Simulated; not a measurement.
This script for the program, Python API starts 3 runs on BIr, space group P-6m2. What input does the engine get in each?

Script `drho_bir.py`:
```python
"""Density of BIr less that of its sublattices."""

import dft as az
import numpy as np

VECTORS = np.array([
    [3.042108, 0.0, 0.0],
    [-1.521054, 2.634543, 0.0],
    [0.0, 0.0, 2.702972],
])
SITES = [
    ("B", (1 / 3, 2 / 3, 0.5)),
    ("Ir", (0.0, 0.0, 0.0)),
]


def crystal_on(cell):
    crystal = az.Crystal(lattice=az.Lattice.of(cell))
    for symbol, position in SITES:
        crystal = crystal.atom(symbol, position)
    return crystal

# one cutoff and one grid for all runs, so that the fields can be subtracted
def solve(crystal):
    return (
        crystal.calculation()
        .functional("pbesol")
        .occupations("cold")
        .basis(460, grid_basis="typed")
        .kpoints(11, 11, 11)
        .density()
        .run(threads=1)
    )


whole = solve(crystal_on(VECTORS))
difference = whole.density().channels[0].density_e_per_ang3.copy()
binding = whole.report["free_energy_ev"]
for element in ["B", "Ir"]:
    part = az.Crystal(lattice=az.Lattice.of(VECTORS))
    for symbol, position in SITES:
        if symbol == element:
            part = part.atom(symbol, position)
    alone = solve(part)
    difference -= alone.density().channels[0].density_e_per_ang3
    binding -= alone.report["free_energy_ev"]
    print(f"{element} sublattice: {alone.report['n_electrons']:g} electrons, {alone.report['n_iterations']} iterations")

voxel = abs(np.linalg.det(VECTORS)) / difference.size
print(f"energy of the crystal less its unpolarised sublattices: {binding / len(SITES):.4f} eV/atom")
print(f"net charge of the difference {difference.sum() * voxel:.5f} e, charge moved {0.5 * np.abs(difference).sum() * voxel:.3f} e")
print(f"extremes {difference.min():.4f} and {difference.max():.4f} e/A^3")
for (symbol, position) in SITES:
    index = tuple(int(round(p * n)) % n for p, n in zip(position, difference.shape))
    print(f"  change of the pseudo-density at the grid point nearest {symbol}: {difference[index]:+.4f} e/A^3")
```

Run 1:
```yaml
crystal:
  lattice:
    - [3.042108, 0.0, 0.0]
    - [-1.521054, 2.634543, 0.0]
    - [0.0, 0.0, 2.702972]
  atoms:
    - { symbol: B, position: [0.3333333333333333, 0.6666666666666666, 0.5] }
    - { symbol: Ir, position: [0.0, 0.0, 0.0] }
basis:
  ecutwfc: 460.0
  fft_grid_basis: typed
kpoints:
  mp_grid:
    grid: [11, 11, 11]
hamiltonian:
  xc: pbesol
scf:
  occupations:
    method: cold
output:
  write_density: true
```

Run 2, against run 1:
```diff
-    - { symbol: Ir, position: [0.0, 0.0, 0.0] }
```

Run 3, against run 1:
```diff
-    - { symbol: B, position: [0.3333333333333333, 0.6666666666666666, 0.5] }
```

Running `python drho_bir.py` prints:
```text
B sublattice: 3 electrons, 5 iterations
Ir sublattice: 17 electrons, 6 iterations
energy of the crystal less its unpolarised sublattices: -3.3655 eV/atom
net charge of the difference 0.00000 e, charge moved 0.365 e
extremes -0.1161 and 0.1194 e/A^3
  change of the pseudo-density at the grid point nearest B: -0.1161 e/A^3
  change of the pseudo-density at the grid point nearest Ir: -0.0456 e/A^3
```

Notes:
- The run is spin-unpolarised.
- For a metal this k-point mesh is coarse: on a finer one energies can move by several to tens of meV an atom and pressures by half a GPa or more, differences at one mesh by less.
- Spin-orbit coupling, which matters for elements this heavy, is left out.
- Densities and potentials on the grid are those of the valence electrons, and inside the cores they hang on the potentials used.
- The structure comes from a database of computed cells and needn't be a stable or known phase.
- Charge moved counts every rearrangement, bonding and polarisation too, and is no transfer between atoms; the bare sublattices are artificial references. Values near the nuclei depend on the potentials.
- Run time: 4.1 s on 1 thread of AMD EPYC 7R43 64-Core Processor (Zen 3) (shared host), peak memory 0.4 GiB.
